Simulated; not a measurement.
# Be3N2: what a guessed cell relaxes into, part 3 of 3

Where does this trial cell of Be3N2 go when cell and atoms are let free?

DFT PBE, scalar-relativistic, plane waves, PAW. The steps go on from the part before.

## Step 5: Spin check on a coarse mesh

Contents of input.yaml:

```yaml
crystal:
  lattice:
    - [4.5675373934, 0.0, 0.0]
    - [-2.2837686967, 3.9556034154, 0.0]
    - [0.0, 0.0, 2.4433553748]
  atoms:
    - { symbol: Be, position: [0.5, 0.5, 0.0] }
    - { symbol: Be, position: [0.0, 0.5, 0.0] }
    - { symbol: Be, position: [0.5, 0.0, 0.0] }
    - { symbol: "N", position: [0.3333333333, 0.6666666667, 0.5], spin: 1.0 }
    - { symbol: "N", position: [0.6666666667, 0.3333333333, 0.5], spin: 1.0 }
basis:
  ecutwfc: 420
kpoints:
  mp_grid: { grid: [6, 6, 8] }
hamiltonian:
  xc: pbe
scf:
  occupations: { method: gaussian, width: 0.1 }
  lower_state_search: "off"
output:
  forces: true
  stress: true
  eigenvalues: true
  populations: true
magnetization:
  spin_polarized: true
```

Launch:

```bash
$ dft run input.yaml --threads 1 --pin off --max-ram 2048MiB --backend cpu --events-out ev --progress --plain --runs-dir out
```

The program printed, cut to the lines that bear on the results:

```text
[...]
SCF converged after 15 iterations
Magnetization: 0.0000 μB (8.0000 up, 8.0000 down)
Absolute magnetization: 0.0000 μB (∫|ρ↑−ρ↓|, with the PAW one-centre terms)
Spin contamination: 0.0000 ħ² per cell (⟨S²⟩ above its minimum at these occupations)
[...]
  k-point 0 ↑: bands = ["-10.3574", "-8.5328", "0.7693", "0.7693", "2.0953", "2.0953", "5.4723", "7.2193", "7.4323", "11.5227", "11.5227", "16.7273", "18.3813", "18.8096"]
[...]
--- Löwdin populations: 5 sites ---
  site symbol       q [e]    m [muB]
     0     Be      0.5107     0.0000
     1     Be      0.5107     0.0000
     2     Be      0.5107     0.0000
     3      N      6.8059    -0.0000
     4      N      6.8059    -0.0000
  spilling = 0.053505 (of n_electrons = 16.000000)
```

It took 6.1 s on 1 thread of Intel Xeon Platinum 8259CL at 2.50GHz (Skylake/Cascade Lake), shared host; peak memory 0.37 GiB.

Per atom:

| atom | Löwdin electrons |
| --- | --- |
| Be1 | 0.51 |
| Be2 | 0.51 |
| Be3 | 0.51 |
| N4 | 6.81 |
| N5 | 6.81 |

The Löwdin counts miss 0.86 of the 16 electrons, which the atomic orbitals do not span, so they are no charges.

The same cell is solved with trial moments on N. The largest site moment that stays is 0.00 μB and the cell's total 0.00 μB. The workflow keeps spin only above 0.25 μB on a site, so the next run goes without spin.

## Step 6: Full relaxation

The end of the coarse run is made exact in the group found at a tolerance of 0.06 Å and reduced to its primitive cell.

Contents of input.yaml:

```yaml
crystal:
  lattice:
    - [4.5675373934, 0.0, 0.0]
    - [-2.2837686967, 3.9556034154, 0.0]
    - [0.0, 0.0, 2.4433553748]
  atoms:
    - { symbol: Be, position: [0.5, 0.5, 0.0] }
    - { symbol: Be, position: [0.0, 0.5, 0.0] }
    - { symbol: Be, position: [0.5, 0.0, 0.0] }
    - { symbol: "N", position: [0.3333333333, 0.6666666667, 0.5] }
    - { symbol: "N", position: [0.6666666667, 0.3333333333, 0.5] }
basis:
  ecutwfc: 420
kpoints:
  mp_grid: { grid: [12, 12, 16] }
hamiltonian:
  xc: pbe
scf:
  occupations: { method: gaussian, width: 0.1 }
output:
  forces: true
  stress: true
  eigenvalues: true
  write_density: true
  write_potential: true
  elf: true
  volumetric_format: npy
relax:
  adjacent_minimum: "off"
  f_tol: 0.01
  max_steps: 80
  cell: { stress_tol: 0.05 }
```

Launch:

```bash
$ dft run input.yaml --threads 1 --pin off --max-ram 2048MiB --backend cpu --events-out ev --progress --plain --runs-dir out
```

The program printed:

```text
Warning: RAYON_NUM_THREADS=1 ignored (pool sized by the plan → 1); use --threads N
[... 9 set-up lines as earlier in the session ...]
Crystal: 5 atoms, lattice volume = 44.145 Å³
Basis set: ecut = 420 eV, 867 PW (Γ), exchange–correlation on 64×64×36 points (8 copies of the dense FFT grid, shifted against one another)
Bands: 13, of which v1, the nominal top of the filled ones, is band 8 counted from 1 (7 counted from 0)
[... 1 set-up line as earlier in the session ...]
Space group: P6/mmm (ITA 191), of the structure as read, at distance tolerance 3.5e-5 Å
k-points: 171 of 2304
[... 8 set-up lines as earlier in the session ...]
SCF iter   1: F=—  HF=-1048.020801 eV  |F-HF|=—  |Δ(HF+E_count)|=         —  Δρ=5.18e-3  dr2=1.96e-2  ethr=1.77e-3  ⟨swp⟩=5.5  Hψ=14288  notcnv=0
preconditioner: auto → none  [metal: Δε(μ)=0.053 eV  Ē_g=12.731 eV  σ=0.100 eV  W_gap=0.29  n_scr=6 (ndim 8)  ℏωp=22.4 eV  f_vac=0.020  D(μ)=0.33/eV (n_scr^D=0)  sad-step TF]
SCF iter   2: F=—  HF=-1048.018615 eV  |F-HF|=—  |Δ(HF+E_count)|=   2.19e-3  Δρ=2.30e-3  dr2=4.61e-3  ethr=1.23e-4  ⟨swp⟩=1.0  Hψ=3615  notcnv=0
SCF iter   3: F=—  HF=-1048.019276 eV  |F-HF|=—  |Δ(HF+E_count)|=   6.61e-4  Δρ=8.16e-4  dr2=5.90e-4  ethr=2.88e-5  ⟨swp⟩=1.8  Hψ=2793  notcnv=0
SCF iter   4: F=—  HF=-1048.019602 eV  |F-HF|=—  |Δ(HF+E_count)|=   3.25e-4  Δρ=1.14e-4  dr2=6.60e-6  ethr=3.69e-6  ⟨swp⟩=2.5  Hψ=3353  notcnv=0
SCF iter   5: F=—  HF=-1048.019585 eV  |F-HF|=—  |Δ(HF+E_count)|=   1.62e-5  Δρ=3.14e-5  dr2=4.52e-7  ethr=4.12e-8  ⟨swp⟩=2.0  Hψ=3333  notcnv=0
SCF iter   6: F=-1048.019585 eV  HF=-1048.019585 eV  |F-HF|=1.08e-9  |Δ(HF+E_count)|=   1.27e-8  Δρ=1.54e-6  dr2=9.39e-10  ethr=6.25e-10  ⟨swp⟩=12.1  Hψ=16362  notcnv=0
SCF 1 converged in 6 iterations: F = -1048.019585 eV  dr2 = 9.39e-10
relax step   1: F+E_penalty+E_count = -1048.01958537 eV  Δ(F+E_penalty+E_count) = +0.000e0 eV  max|allowed force component| = 5.181e-16 eV/Å  Δτ_max = 0.0000 Å  P = +0.251 GPa  Ω = 44.145 Å³  (6 SCF iters, dr2 threshold 1.00e-7 eV, accepted)
Crystal: 5 atoms, lattice volume = 44.167 Å³
[... 2 set-up lines as earlier in the session ...]
iter 1 solved again at ethr=1.55e-7 eV; its pass at ethr=3.10e-3 eV (dr2=2.48e-5 eV) is discarded
SCF iter   1: F=—  HF=-1048.019600 eV  |F-HF|=—  |Δ(HF+E_count)|=         —  Δρ=2.23e-4  dr2=2.46e-5  ethr=1.55e-7  ⟨swp⟩=2.3  Hψ=14341  notcnv=0
preconditioner: auto → none  [metal: Δε(μ)=0.024 eV  Ē_g=12.675 eV  σ=0.100 eV  W_gap=0.13  n_scr=6 (ndim 8)  ℏωp=22.3 eV  f_vac=0.044  D(μ)=0.36/eV (n_scr^D=0)]
SCF iter   2: F=—  HF=-1048.019565 eV  |F-HF|=—  |Δ(HF+E_count)|=   3.57e-5  Δρ=1.45e-4  dr2=8.54e-6  ethr=1.54e-7  ⟨swp⟩=2.0  Hψ=3448  notcnv=0
SCF iter   3: F=-1048.019562 eV  HF=-1048.019562 eV  |F-HF|=1.82e-8  |Δ(HF+E_count)|=   2.13e-6  Δρ=3.47e-5  dr2=1.93e-7  ethr=3.12e-9  ⟨swp⟩=6.8  Hψ=14075  notcnv=0
SCF 2 converged in 3 iterations: F = -1048.019562 eV  dr2 = 1.93e-7
relax step   2: F+E_penalty+E_count = -1048.01956239 eV  Δ(F+E_penalty+E_count) = +2.297e-5 eV  max|allowed force component| = 7.401e-17 eV/Å  Δτ_max = 0.0000 Å  P = +0.114 GPa  Ω = 44.167 Å³  energy of the carried Pulay correction = -6.367e-5 eV  (3 SCF iters, dr2 threshold 5.00e-7 eV, accepted)
Crystal: 5 atoms, lattice volume = 44.185 Å³
iter 1 solved again at ethr=2.02e-8 eV; its pass at ethr=3.10e-3 eV (dr2=3.23e-6 eV) is discarded
SCF iter   1: F=—  HF=-1048.019567 eV  |F-HF|=—  |Δ(HF+E_count)|=         —  Δρ=6.06e-5  dr2=3.03e-6  ethr=2.02e-8  ⟨swp⟩=2.5  Hψ=14377  notcnv=0
preconditioner: auto → none  [metal: Δε(μ)=0.027 eV  Ē_g=12.673 eV  σ=0.100 eV  W_gap=0.15  n_scr=6 (ndim 8)  ℏωp=22.3 eV  f_vac=0.044  D(μ)=0.36/eV (n_scr^D=0)]
SCF iter   2: F=—  HF=-1048.019534 eV  |F-HF|=—  |Δ(HF+E_count)|=   3.27e-5  Δρ=4.76e-5  dr2=8.35e-7  ethr=1.89e-8  ⟨swp⟩=2.0  Hψ=3392  notcnv=0
SCF iter   3: F=-1048.019534 eV  HF=-1048.019534 eV  |F-HF|=2.83e-8  |Δ(HF+E_count)|=   2.09e-7  Δρ=9.38e-6  dr2=7.38e-8  ethr=5.65e-10  ⟨swp⟩=6.2  Hψ=13011  notcnv=0
SCF 3 converged in 3 iterations: F = -1048.019534 eV  dr2 = 7.38e-8
relax step   3: F+E_penalty+E_count = -1048.01953405 eV  Δ(F+E_penalty+E_count) = +2.835e-5 eV  max|allowed force component| = 3.257e-16 eV/Å  Δτ_max = 0.0000 Å  P = +0.068 GPa  Ω = 44.185 Å³  energy of the carried Pulay correction = -1.107e-4 eV  (3 SCF iters, dr2 threshold 9.03e-8 eV, accepted)
Crystal: 5 atoms, lattice volume = 44.206 Å³
iter 1 solved again at ethr=4.09e-8 eV; its pass at ethr=3.10e-3 eV (dr2=6.54e-6 eV) is discarded
SCF iter   1: F=—  HF=-1048.019517 eV  |F-HF|=—  |Δ(HF+E_count)|=         —  Δρ=9.18e-5  dr2=6.29e-6  ethr=4.09e-8  ⟨swp⟩=1.0  Hψ=13209  notcnv=0
preconditioner: auto → none  [metal: Δε(μ)=0.026 eV  Ē_g=12.669 eV  σ=0.100 eV  W_gap=0.15  n_scr=6 (ndim 8)  ℏωp=22.3 eV  f_vac=0.044  D(μ)=0.36/eV (n_scr^D=0)]
SCF iter   2: F=—  HF=-1048.019484 eV  |F-HF|=—  |Δ(HF+E_count)|=   3.32e-5  Δρ=7.07e-5  dr2=1.93e-6  ethr=3.93e-8  ⟨swp⟩=2.0  Hψ=3406  notcnv=0
SCF iter   3: F=—  HF=-1048.019483 eV  |F-HF|=—  |Δ(HF+E_count)|=   4.80e-7  Δρ=1.17e-5  dr2=1.11e-7  ethr=1.21e-8  ⟨swp⟩=2.4  Hψ=3572  notcnv=0
SCF iter   4: F=-1048.019483 eV  HF=-1048.019483 eV  |F-HF|=1.03e-9  |Δ(HF+E_count)|=   9.43e-9  Δρ=1.97e-6  dr2=1.67e-9  ethr=1.17e-10  ⟨swp⟩=7.3  Hψ=11028  notcnv=0
SCF 4 converged in 4 iterations: F = -1048.019483 eV  dr2 = 1.67e-9
relax step   4: F+E_penalty+E_count = -1048.01948311 eV  Δ(F+E_penalty+E_count) = +5.093e-5 eV  max|allowed force component| = 2.961e-16 eV/Å  Δτ_max = 0.0000 Å  P = +0.000 GPa  Ω = 44.206 Å³  energy of the carried Pulay correction = -1.670e-4 eV  (4 SCF iters, dr2 threshold 1.87e-8 eV, accepted)
[... 1 set-up line as earlier in the session ...]
iter 1 solved again at ethr=1.74e-7 eV; its pass at ethr=3.10e-3 eV (dr2=2.78e-5 eV) is discarded
SCF iter   1: F=—  HF=-1048.019689 eV  |F-HF|=—  |Δ(HF+E_count)|=         —  Δρ=8.97e-6  dr2=6.81e-9  ethr=1.74e-7  ⟨swp⟩=3.0  Hψ=20405  notcnv=0
eigensolver tolerance schedule: the retry pair's looser diagonalisation over-reported the residual by 4076.62 of it (diagonalisation noise at 0.30 of the residual, at the tolerance the schedule requests for it); recorded, not acted on — ethr = c·dr2/N_el stays at c = 1.0e-1
preconditioner: auto → none  [metal: Δε(μ)=0.028 eV  Ē_g=12.670 eV  σ=0.100 eV  W_gap=0.16  n_scr=6 (ndim 8)  ℏωp=22.3 eV  f_vac=0.044  D(μ)=0.36/eV (n_scr^D=0)]
SCF iter   2: F=—  HF=-1048.019658 eV  |F-HF|=—  |Δ(HF+E_count)|=   3.16e-5  Δρ=4.13e-6  dr2=3.22e-9  ethr=4.26e-11  ⟨swp⟩=2.8  Hψ=4058  notcnv=0
SCF iter   3: F=—  HF=-1048.019658 eV  |F-HF|=—  |Δ(HF+E_count)|=   2.17e-9  Δρ=2.28e-6  dr2=9.02e-10  ethr=2.01e-11  ⟨swp⟩=2.1  Hψ=3379  notcnv=0
SCF iter   4: F=-1048.019658 eV  HF=-1048.019658 eV  |F-HF|=1.00e-11  |Δ(HF+E_count)|=  5.75e-10  Δρ=2.36e-7  dr2=1.50e-11  ethr=1.00e-12  ⟨swp⟩=4.6  Hψ=11067  notcnv=0
SCF 5 converged in 4 iterations: F = -1048.019658 eV  dr2 = 1.50e-11
relax step   5: F+E_penalty+E_count = -1048.01965773 eV  Δ(F+E_penalty+E_count) = -1.746e-4 eV  max|allowed force component| = 3.701e-16 eV/Å  Δτ_max = 0.0000 Å  P = +0.007 GPa  Ω = 44.206 Å³  stress off target by 7.15e-3 GPa  SCF on the basis re-selected at this cell (its energy is not comparable with the rows above)  (4 SCF iters)
basis re-selected at this cell: Δ(F+E_penalty+E_count) = -1.746e-4 eV, ΔP = +0.007 GPa vs the last step (what re-selecting the basis moved, of the pressure what is left beyond the Pulay correction that the steps carried, after the strain that the cell walked since its last selection, with what the two solves' SCF thresholds leave and, on support functions, any second-order correction that the steps lacked; it is no measure of the basis error at this ecutwfc). This SCF's stress stands 7.15e-3 GPa from its target on what of the cell is left free (relax.cell.stress_tol is 5.00e-2 GPa) and its largest allowed force component is 3.70e-16 eV/Å (relax.f_tol is 1.00e-2 eV/Å): within both
SCF converged after 4 iterations
Free energy (F): -1048.019658 eV
Harris-Foulkes:  -1048.019658 eV  (|F-HF|=1.00e-11)
Internal energy: -1048.017842 eV  (E = F + TS)
E sigma→0 (E₀):  -1048.018750 eV
Entropy (-TS):   -0.001816 eV (-0.363 meV/atom)
Fermi energy:    7.157219 eV
--- Per-component energies (eV) ---
  E_band       = -2.988773
  E_kinetic    = 328.111274
  E_local      = -626.678143  (includes V_loc(G=0)·N_el)
  E_nonlocal   = 104.272919
  E_hartree    = 225.080939
  E_xc         = -180.359589
  E_vxc        = -216.372096  (∫ρ·V_xc dr)
  E_paw        = -433.182656  (= ΣΔE_a)
  E_vpaw       = -42.484731  (= ΣTr[D̂ρ^β])
  E_aug_tail   = 0.000200  (compensation charges beyond the density's cutoff)
  E_ewald      = -465.262786
  E_smearing   = -0.001816  (= −TS)
  E_closure    = 0.000000  (closes the sum)
  Σ components = -1048.019658   (vs F -1048.019658, Δ=0.00e0)
--- Forces (eV/Å), atoms counted from 1 ---
  atom   1  Be     0.00000000     0.00000000     0.00000000
  atom   2  Be    -0.00000000    -0.00000000     0.00000000
  atom   3  Be     0.00000000     0.00000000     0.00000000
  atom   4  N     -0.00000000     0.00000000     0.00000000
  atom   5  N     -0.00000000    -0.00000000     0.00000000
  max |Σ_I F_I| component: 1.11e-16 eV/Å
--- Stress (GPa, compression-positive) ---
        0.006589      -0.000000       0.000000
        0.000000       0.006589       0.000000
        0.000000       0.000000       0.007153
  P = ⅓ Tr σ = 0.0068 GPa (0.068 kbar)
--- Band table (eV; the first three rows and the last of 171) ---
  k-point 0: bands = ["-10.3421", "-8.5150", "0.7770", "0.7770", "2.1015", "2.1015", "5.4763", "7.2124", "7.4397", "11.5176", "11.5176", "16.7027", "18.3550"]
  k-point 1: bands = ["-10.2858", "-8.4424", "0.8035", "0.8035", "2.1838", "2.1838", "5.0818", "7.0001", "7.3661", "11.5399", "11.5399", "17.1543", "18.6601"]
  k-point 2: bands = ["-10.1190", "-8.2262", "0.8803", "0.8803", "2.4293", "2.4293", "4.1283", "5.8977", "7.7193", "11.5888", "11.5888", "17.7661", "17.7661"]
  k-point 170: bands = ["-7.0345", "-7.0345", "-1.2272", "-1.2272", "0.9904", "3.9606", "3.9606", "6.8433", "7.0162", "10.9562", "10.9562", "14.2439", "16.9127"]
--- Relaxed structure (4 steps of the walk, 4 accepted, 1 SCFs on fresh bases) ---
  F+E_penalty+E_count = -1048.01965773 eV   max|allowed force component| = 3.701e-16 eV/Å   (the final SCF, on the basis selected at the relaxed cell)
  cell:  # Å, volume = 44.2063 Å³
    - [4.5689957841013475, 0.0, 0.0]
    - [-2.2844978920506738, 3.956866418815767, 0.0]
    - [0.0, 0.0, 2.4451887144251545]
  atoms:
    - { symbol: Be, position: [0.49999999999999994, 0.49999999999999994, 0.0] }
    - { symbol: Be, position: [0.0, 0.49999999999999994, 0.0] }
    - { symbol: Be, position: [0.49999999999999994, 1.0650642420154072e-35, 0.0] }
    - { symbol: N, position: [0.3333333333333333, 0.6666666666666667, 0.49999999999999994] }
    - { symbol: N, position: [0.6666666666666667, 0.3333333333333333, 0.49999999999999994] }
```

Wall time 33 s (1 thread of Intel Xeon Platinum 8259CL at 2.50GHz (Skylake/Cascade Lake), shared host); peak memory 0.46 GiB.

Step by step:

```csv
step,energy from step 1 (eV/cell),largest force component (eV/Å),pressure (GPa),volume (Å³)
1,0.0000,0.0000,0.25,44.14
2,0.0000,0.0000,0.11,44.17
3,0.0001,0.0000,0.07,44.18
4,0.0001,0.0000,0.00,44.21
5,-0.0001,0.0000,0.01,44.21
```

Step 1 is the start. Step 5 repeats the geometry before it on a plane-wave basis chosen anew for that cell, so its energy need not be comparable with the rows above.

|  | before | after | change |
| --- | --- | --- | --- |
| a (Å) | 4.568 | 4.569 | 0.0 % |
| b (Å) | 4.568 | 4.569 | 0.0 % |
| c (Å) | 2.443 | 2.445 | +0.1 % |
| volume (Å³/atom) | 8.83 | 8.84 | +0.1 % |
| shortest distance (Å) | 1.798 | 1.798 | +0.1 % |
| space group (0.01 Å) | P6/mmm | P6/mmm | same |

The run keeps the 24 symmetry operations of the start, so it could not have lowered the symmetry.

Density in a lattice plane of the grid's cell (edges 4.57 and 4.57 Å, at 0.000 of the third edge), which holds Be.

Values in e/Å³, 12 rows by 12 columns:
```
0.02 0.03 0.05 0.10 0.16 0.17 0.17 0.15 0.10 0.05 0.03 0.02
0.03 0.05 0.10 0.17 0.26 0.30 0.26 0.17 0.10 0.05 0.03 0.03
0.06 0.10 0.17 0.26 0.33 0.33 0.26 0.17 0.10 0.06 0.05 0.05
0.10 0.16 0.26 0.33 0.35 0.33 0.26 0.16 0.11 0.10 0.10 0.10
0.09 0.17 0.30 0.33 0.33 0.29 0.17 0.11 0.16 0.17 0.17 0.15
0.05 0.17 0.26 0.26 0.26 0.17 0.07 0.17 0.26 0.26 0.26 0.17
0.09 0.15 0.17 0.17 0.16 0.11 0.17 0.29 0.33 0.33 0.30 0.17
0.10 0.10 0.10 0.10 0.11 0.16 0.26 0.33 0.35 0.33 0.26 0.16
0.06 0.05 0.05 0.06 0.10 0.17 0.26 0.33 0.33 0.26 0.17 0.10
0.03 0.03 0.03 0.05 0.10 0.17 0.26 0.30 0.26 0.17 0.10 0.05
0.02 0.02 0.03 0.05 0.10 0.15 0.17 0.17 0.16 0.10 0.05 0.03
0.01 0.02 0.03 0.06 0.10 0.09 0.05 0.09 0.10 0.06 0.03 0.02
```
Columns run along the first of these edges and rows up along the second, over one cell in 12 and 12 even steps from the bottom left corner. Atoms in the plane (fractional): Be at (0.50, 0.50), Be at (1.00, 0.50), Be at (0.50, 0.00).

ELF in the same plane.

Ten even steps from ' ' (0.00) to '@' (0.29):
```
    ..::--====--::          ..::--==--::....    
  ..::--++******==::....::--++****++==--....    
..::--++##%%@@%%**++==++**##%%%%##**==--::......
::--++##@@@@@@%%##****##%%@@@@@@##++==--::::::::
--==++%%@@@@%%##******##%%@@@@%%++==--========--
----++##%%%%##**++++**##%%%%**==----==++****++==
....::++**##**++++++**##**==::..::==**%%%%##++--
    ..--++************==::      ::**@@@@@@##==..
      --**########**--..      ..++%%@@@@%%**::  
      ==##%%%%%%##==..      ..==##%%%%%%##==    
    ::**%%@@@@%%++..      ..--**########**--    
  ..==##@@@@@@**::      ::==************++--..  
..--++##%%%%**==::..::==**##**++++++**##**++::..
--==++****++==----==**%%%%##**++++**##%%%%##++--
----========--==++%%@@@@%%##******##%%@@@@%%++==
::::::::::--==++##@@@@@@%%##****##%%@@@@@@##++--
........::--==**##%%%%##**++==++**%%@@%%##++--::
      ....--==++****++--::....::==******++--::..
      ....::--==--::..          ::--====--::..  
      ..::------::              ::------::..    
```
Columns run along the first of these edges and rows up along the second, over one cell in 24 and 20 even steps from the bottom left corner. Atoms in the plane (fractional): Be at (0.50, 0.50), Be at (1.00, 0.50), Be at (0.50, 0.00).

Both are smooth fields of the valence electrons: close to the nuclei they are not physical.

Maxima of ELF outside the ion cores: 0.84 in the shell around N, 0.7 Å from N; 0.83 beside N, off the lines to its neighbours, 0.7 Å from N.

## Step 7: Summary of results

This closing draws on all 3 parts. Changes of volume or cell count from the first structure of part 1.

```
                                                              quantity                                                                       value
                                symmetry at the end (tolerance 0.05 Å)                                                space group P6/mmm (No. 191)
                                                     conventional cell  a = 4.569 Å, b = 4.569 Å, c = 2.445 Å, α = 90.00°, β = 90.00°, γ = 120.00°
                                                                volume                                                                8.84 Å³/atom
energy over the elements (uncorrected; H, N, O, F and Cl as molecules)                                                               -0.34 eV/atom
                                                       gap on the mesh                                                                none (metal)
```

**Reading.** The space group P6/mmm (No. 191) is kept, and the volume per atom grows by 25.7 % from the first guess. A negative formation energy is needed for stability but isn't enough; other structures and compounds were not set against it here. No finished test with a distortion of lower symmetry is shown, so the end may be a saddle point. A spin-polarised run here lost its starting moments, which speaks against magnetism, though one start doesn't rule it out. Other magnetic orders were not searched.
